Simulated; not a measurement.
# YTe: energy landscapes, part 2 of 2

Aim: for YTe, map the energy as every Te atom is pushed off its site and strain the cell in the xy plane and along z independently.

DFT PBE, scalar-relativistic, plane waves, PAW.

## Step 10: Point p = -0.080, q = 0.000

File input.yaml:

```yaml
crystal:
  lattice:
    - [0.0, 2.8037, 3.0475]
    - [2.8037, 0.0, 3.0475]
    - [2.8037, 2.8037, 0.0]
  atoms:
    - { symbol: "Y", position: [0.0, 0.0, 0.0] }
    - { symbol: Te, position: [0.5, 0.5, 0.5] }
basis:
  ecutwfc: 420
kpoints:
  mp_grid: { grid: [14, 14, 14] }
hamiltonian:
  xc: pbe
scf:
  occupations: { method: gaussian, width: 0.15 }
output:
  forces: true
  stress: true
  eigenvalues: true
```

Started as:

```console
> dft run input.yaml --threads 1 --pin off --max-ram 1228MiB --backend cpu --events-out ev --progress --plain --runs-dir out
```

Log, cut to the lines that bear on the results:

```text
[...]
SCF converged after 6 iterations
Free energy (F): -10830.515224 eV
[...]
E sigma→0 (E₀):  -10830.509204 eV
Entropy (-TS):   -0.012038 eV (-6.019 meV/atom)
Fermi energy:    14.833287 eV
[...]
--- Forces (eV/Å), atoms counted from 1 ---
  atom   1  Y     -0.00000000     0.00000000     0.00000000
  atom   2  Te     0.00000000    -0.00000000     0.00000000
[...]
--- Stress (GPa, compression-positive) ---
       29.530935       0.000000       0.000000
        0.000000      29.530935      -0.000000
        0.000000       0.000000       5.211630
  P = ⅓ Tr σ = 21.4245 GPa (214.245 kbar)
--- Band table (eV; the first three rows and the last of 244) ---
  k-point 0: bands = ["-28.3977", "-23.1673", "-23.1593", "-23.1218", "-23.1218", "-23.1157", "-8.4959", "-8.4959", "-8.4388", "0.9325", "12.6533", "13.0012", "13.0012", "13.9267", "14.6802", "14.6802", "14.7884", "15.4615"]
[...]
```

It took 12 s on 1 thread of an Arm CPU, shared host; peak memory 0.45 GiB.

## Step 11: Point p = -0.080, q = 0.080

Changes to input.yaml since step 10:

```diff
@@ -2,4 +2,4 @@
   lattice:
-    - [0.0, 2.8037, 3.0475]
-    - [2.8037, 0.0, 3.0475]
+    - [0.0, 2.8037, 3.2913]
+    - [2.8037, 0.0, 3.2913]
     - [2.8037, 2.8037, 0.0]
```

Started as:

```console
> dft run input.yaml --threads 1 --pin off --max-ram 1228MiB --backend cpu --events-out ev --progress --plain --runs-dir out
```

Log, cut to the lines that bear on the results:

```text
Warning: RAYON_NUM_THREADS=1 ignored (pool sized by the plan → 1); use --threads N
[...]
Pseudopotentials: kind: paw
Pseudopotential: Y, paw, valence charge 11, recommended cutoff 420 eV (normal), Y.paw
Pseudopotential: Te, paw, valence charge 16, recommended cutoff 420 eV (normal), Te.paw
Functional definition: PBE
[...]
Crystal: 2 atoms, lattice volume = 51.744 Å³
Basis set: ecut = 420 eV, 1007 PW (Γ), exchange–correlation on 60×60×54 points (8 copies of the dense FFT grid, shifted against one another)
Bands: 18, of which v1, the nominal top of the filled ones, is band 14 counted from 1 (13 counted from 0)
Symmetry: 16 space group operations
Space group: I4/mmm (ITA 139), of the structure as read, at distance tolerance 3.7e-5 Å
k-points: 244 of 2744
[...]
SCF iter   1: F=—  HF=-10830.503143 eV  |F-HF|=—  |Δ(HF+E_count)|=         —  Δρ=1.19e-3  dr2=8.77e-4  ethr=1.77e-3  ⟨swp⟩=5.4  Hψ=21859  notcnv=0
[...]
SCF iter   6: F=-10830.501981 eV  HF=-10830.501981 eV  |F-HF|=1.56e-8  |Δ(HF+E_count)|=   2.30e-7  Δρ=9.91e-6  dr2=3.78e-8  ethr=3.70e-10  ⟨swp⟩=7.3  Hψ=20954  notcnv=0
[...]
SCF converged after 6 iterations
Free energy (F): -10830.501981 eV
[...]
E sigma→0 (E₀):  -10830.496008 eV
Entropy (-TS):   -0.011945 eV (-5.973 meV/atom)
Fermi energy:    13.601458 eV
[...]
--- Forces (eV/Å), atoms counted from 1 ---
  atom   1  Y     -0.00000000     0.00000000     0.00000000
  atom   2  Te     0.00000000     0.00000000    -0.00000000
[...]
--- Stress (GPa, compression-positive) ---
       26.231441       0.000000       0.000000
        0.000000      26.231441       0.000000
        0.000000       0.000000      -4.462996
  P = ⅓ Tr σ = 16.0000 GPa (160.000 kbar)
--- Band table (eV; the first three rows and the last of 244) ---
  k-point 0: bands = ["-29.7771", "-24.3243", "-24.3213", "-24.2907", "-24.2907", "-24.2730", "-9.8642", "-9.8642", "-9.8134", "-0.0277", "11.2483", "11.7356", "11.7356", "12.4480", "13.0248", "13.8040", "13.8040", "14.3555"]
[...]
```

It took 12 s on 1 thread of an Arm CPU, shared host; peak memory 0.46 GiB.

## Step 12: p = 0.000, q = -0.080

Changes to input.yaml since step 11:

```diff
@@ -2,5 +2,5 @@
   lattice:
-    - [0.0, 2.8037, 3.2913]
-    - [2.8037, 0.0, 3.2913]
-    - [2.8037, 2.8037, 0.0]
+    - [0.0, 3.0475, 2.8037]
+    - [3.0475, 0.0, 2.8037]
+    - [3.0475, 3.0475, 0.0]
   atoms:
```

Started as:

```console
> dft run input.yaml --threads 1 --pin off --max-ram 1228MiB --backend cpu --events-out ev --progress --plain --runs-dir out
```

Log, cut to the lines that bear on the results:

```text
Warning: RAYON_NUM_THREADS=1 ignored (pool sized by the plan → 1); use --threads N
[...]
Pseudopotentials: kind: paw
Pseudopotential: Y, paw, valence charge 11, recommended cutoff 420 eV (normal), Y.paw
Pseudopotential: Te, paw, valence charge 16, recommended cutoff 420 eV (normal), Te.paw
Functional definition: PBE
[...]
Crystal: 2 atoms, lattice volume = 52.077 Å³
Basis set: ecut = 420 eV, 993 PW (Γ), exchange–correlation on 60×60×60 points (8 copies of the dense FFT grid, shifted against one another)
Bands: 18, of which v1, the nominal top of the filled ones, is band 14 counted from 1 (13 counted from 0)
Symmetry: 16 space group operations
Space group: I4/mmm (ITA 139), of the structure as read, at distance tolerance 3.7e-5 Å
k-points: 244 of 2744
[...]
SCF iter   1: F=—  HF=-10830.903074 eV  |F-HF|=—  |Δ(HF+E_count)|=         —  Δρ=1.21e-3  dr2=9.07e-4  ethr=1.77e-3  ⟨swp⟩=6.1  Hψ=49733  notcnv=0
[...]
SCF iter   6: F=-10830.901955 eV  HF=-10830.901955 eV  |F-HF|=4.21e-9  |Δ(HF+E_count)|=   2.28e-7  Δρ=4.82e-6  dr2=8.39e-9  ethr=3.70e-10  ⟨swp⟩=8.9  Hψ=26436  notcnv=0
[...]
SCF converged after 6 iterations
Free energy (F): -10830.901955 eV
[...]
E sigma→0 (E₀):  -10830.896451 eV
Entropy (-TS):   -0.011009 eV (-5.504 meV/atom)
Fermi energy:    13.557407 eV
[...]
--- Forces (eV/Å), atoms counted from 1 ---
  atom   1  Y     -0.00000000     0.00000000     0.00000000
  atom   2  Te     0.00000000     0.00000000    -0.00000000
[...]
--- Stress (GPa, compression-positive) ---
        3.819191       0.000000       0.000000
        0.000000       3.819191       0.000000
        0.000000       0.000000      26.422331
  P = ⅓ Tr σ = 11.3536 GPa (113.536 kbar)
--- Band table (eV; the first three rows and the last of 244) ---
  k-point 0: bands = ["-29.9430", "-24.3944", "-24.3907", "-24.3625", "-24.3543", "-24.3543", "-10.0286", "-9.9667", "-9.9667", "-0.0418", "11.3585", "11.3585", "11.6478", "13.0003", "13.0003", "13.6894", "13.7277", "13.7657", "16.1784", "18.8029", "24.1039", "24.1039"]
[...]
```

It took 16 s on 1 thread of an Arm CPU, shared host; peak memory 0.49 GiB.

## Step 13: p = 0.000, q = 0.080

Changes to input.yaml since step 12:

```diff
@@ -2,4 +2,4 @@
   lattice:
-    - [0.0, 3.0475, 2.8037]
-    - [3.0475, 0.0, 2.8037]
+    - [0.0, 3.0475, 3.2913]
+    - [3.0475, 0.0, 3.2913]
     - [3.0475, 3.0475, 0.0]
```

Started as:

```console
> dft run input.yaml --threads 1 --pin off --max-ram 1228MiB --backend cpu --events-out ev --progress --plain --runs-dir out
```

Log, cut to the lines that bear on the results:

```text
[...]
SCF converged after 7 iterations
Free energy (F): -10831.177359 eV
[...]
E sigma→0 (E₀):  -10831.169069 eV
Entropy (-TS):   -0.016580 eV (-8.290 meV/atom)
Fermi energy:    11.338577 eV
[...]
--- Forces (eV/Å), atoms counted from 1 ---
  atom   1  Y     -0.00000000     0.00000000    -0.00000000
  atom   2  Te     0.00000000     0.00000000     0.00000000
[...]
--- Stress (GPa, compression-positive) ---
        1.122632       0.000000       0.000000
        0.000000       1.122632      -0.000000
        0.000000       0.000000      -6.435853
  P = ⅓ Tr σ = -1.3969 GPa (-13.969 kbar)
--- Band table (eV; the first three rows and the last of 244) ---
  k-point 0: bands = ["-32.6807", "-26.5291", "-26.5193", "-26.5057", "-26.5057", "-26.4916", "-12.6750", "-12.6550", "-12.6550", "-1.7029", "8.9754", "9.0448", "9.0448", "10.7609", "11.2111", "11.2999", "11.2999", "11.7529"]
[...]
```

Wall time 15 s (1 thread of an Arm CPU, shared host); peak memory 0.49 GiB.

## Step 14: Point p = 0.080, q = -0.080

Changes to input.yaml since step 13:

```diff
@@ -2,5 +2,5 @@
   lattice:
-    - [0.0, 3.0475, 3.2913]
-    - [3.0475, 0.0, 3.2913]
-    - [3.0475, 3.0475, 0.0]
+    - [0.0, 3.2913, 2.8037]
+    - [3.2913, 0.0, 2.8037]
+    - [3.2913, 3.2913, 0.0]
   atoms:
```

Started as:

```console
> dft run input.yaml --threads 1 --pin off --max-ram 1228MiB --backend cpu --events-out ev --progress --plain --runs-dir out
```

Log, cut to the lines that bear on the results:

```text
[...]
SCF converged after 6 iterations
Free energy (F): -10830.778467 eV
[...]
E sigma→0 (E₀):  -10830.770230 eV
Entropy (-TS):   -0.016473 eV (-8.237 meV/atom)
Fermi energy:    11.394168 eV
[...]
--- Forces (eV/Å), atoms counted from 1 ---
  atom   1  Y     -0.00000000    -0.00000000    -0.00000000
  atom   2  Te     0.00000000     0.00000000    -0.00000000
[...]
--- Stress (GPa, compression-positive) ---
       -6.123111       0.000000       0.000000
        0.000000      -6.123111       0.000000
        0.000000       0.000000      20.555346
  P = ⅓ Tr σ = 2.7697 GPa (27.697 kbar)
--- Band table (eV; the first three rows and the last of 244) ---
  k-point 0: bands = ["-32.5045", "-26.4666", "-26.4559", "-26.4519", "-26.4271", "-26.4271", "-12.5456", "-12.5019", "-12.5019", "-1.7042", "9.0496", "9.0496", "9.3227", "10.8685", "10.8685", "10.9303", "11.4132", "11.9799"]
[...]
```

Wall time 13 s (1 thread of an Arm CPU, shared host); peak memory 0.49 GiB.

## Step 15: Point p = 0.080, q = 0.000

Changes to input.yaml since step 14:

```diff
@@ -2,4 +2,4 @@
   lattice:
-    - [0.0, 3.2913, 2.8037]
-    - [3.2913, 0.0, 2.8037]
+    - [0.0, 3.2913, 3.0475]
+    - [3.2913, 0.0, 3.0475]
     - [3.2913, 3.2913, 0.0]
```

Started as:

```console
> dft run input.yaml --threads 1 --pin off --max-ram 1228MiB --backend cpu --events-out ev --progress --plain --runs-dir out
```

Log:

```text
Warning: RAYON_NUM_THREADS=1 ignored (pool sized by the plan → 1); use --threads N
Engine: dft, aarch64-unknown-linux-gnu
Pseudopotentials: kind: paw
Pseudopotential: Y, paw, valence charge 11, recommended cutoff 420 eV (normal), Y.paw
Pseudopotential: Te, paw, valence charge 16, recommended cutoff 420 eV (normal), Te.paw
Functional definition: PBE
  parameter kappa = 0.804
  parameter beta = 0.06672455060314922
  exchange = pbe_x(kappa = kappa, mu = beta*pi^2/3)
  correlation = pbe_c(beta = beta)
Crystal: 2 atoms, lattice volume = 66.025 Å³
Basis set: ecut = 420 eV, 1315 PW (Γ), exchange–correlation on 60×60×64 points (8 copies of the dense FFT grid, shifted against one another)
Bands: 18, of which v1, the nominal top of the filled ones, is band 14 counted from 1 (13 counted from 0)
Symmetry: 16 space group operations
Space group: I4/mmm (ITA 139), of the structure as read, at distance tolerance 4.0e-5 Å
k-points: 244 of 2744
Non-local potential: Y, projectors of the file, l = 0: 3, l = 1: 2, l = 2: 2, l = 3: 1
Non-local potential: Te, projectors of the file, l = 0: 2, l = 1: 2, l = 2: 2, l = 3: 2
PAW form: soft (Blöchl's): semilocal exchange-correlation on the pseudo side does not see the compensation charge
PAW one-centre angular grid: Y, 590 points (default); XC on 64 Gauss nodes
PAW one-centre angular grid: Te, 590 points (default); XC on 64 Gauss nodes
Initial density: superposition of atomic densities (neutral atoms: chi_scale 0, normalization atom), corrected by the library's trained network
Initial wavefunctions: pseudopotential atomic-orbital guess
Functional: x = pbe(κ = 0.804, μ = 0.2195149727645171), c = pbe(β = 0.06672455060314922)
SCF iter   1: F=—  HF=-10831.064090 eV  |F-HF|=—  |Δ(HF+E_count)|=         —  Δρ=1.14e-3  dr2=9.68e-4  ethr=1.77e-3  ⟨swp⟩=6.1  Hψ=48906  notcnv=0
automatic band count: the SCF goes on with 22 bands, as 18 were too few: the levels above may hold too much charge
preconditioner: auto → Kerker (q_TF=auto, 2.351 Å⁻¹)  [metal: Δε(μ)=0.026 eV  Ē_g=8.838 eV  σ=0.150 eV  W_gap=0.10  n_scr=14 (ndim 8)  ℏωp=13.7 eV  f_vac=0.000  D(μ)=1.50/eV (n_scr^D=12)]
SCF iter   2: F=—  HF=-10831.063121 eV  |F-HF|=—  |Δ(HF+E_count)|=   9.69e-4  Δρ=7.88e-4  dr2=7.34e-4  ethr=3.58e-6  ⟨swp⟩=2.4  Hψ=10909  notcnv=0
SCF iter   3: F=—  HF=-10831.063045 eV  |F-HF|=—  |Δ(HF+E_count)|=   7.62e-5  Δρ=3.39e-4  dr2=1.14e-4  ethr=2.72e-6  ⟨swp⟩=2.4  Hψ=6672  notcnv=0
Error: SIGTERM received: cancelled by the caller after 3 completed SCF iterations
```

Run time: 11 s. Hardware: 1 thread of an Arm CPU, shared host.

Time ran out before the run ended; nothing from it is used below.

## Step 16: The scan collected

Energy above the undisturbed cell in meV/atom; points alike by symmetry are filled in, and a dash was not computed:

```csv
p \ q,-0.080,-0.040,0.000,0.040,0.080
-0.080,574.4,–,371.8,–,378.4
-0.040,–,–,–,–,–
0.000,178.4,–,0.0,–,40.7
0.040,–,–,–,–,–
0.080,240.2,–,–,–,–
```

Pressure in GPa:

```csv
p \ q,-0.080,-0.040,0.000,0.040,0.080
-0.080,32.8,–,21.4,–,16.0
-0.040,–,–,–,–,–
0.000,11.4,–,2.4,–,-1.4
0.040,–,–,–,–,–
0.080,2.8,–,–,–,–
```

## Step 17: Outcome

This closing draws on all 2 parts.

| quantity | value |
| --- | --- |
| force constant along x, from the points at -0.100, 0 and 0.150 Å (sublattice displacement scan) | 6.09 eV/Å² |
| highest point (two-dimensional strain map) | 574.4 meV/atom at (p, q) = (-0.080, -0.080) |
| lowest point away from the origin (two-dimensional strain map) | 40.7 meV/atom at (0.000, 0.080) |

In words: Sublattice displacement scan: the restoring force grows by 6.09 eV/Å per Å near the site. The step of 0.15 Å is wide, so anharmonic terms mix in. No sampled point lies below the undisturbed cell. Two-dimensional strain map: no computed point lies below the origin. Spin-orbit coupling is left out for Te.
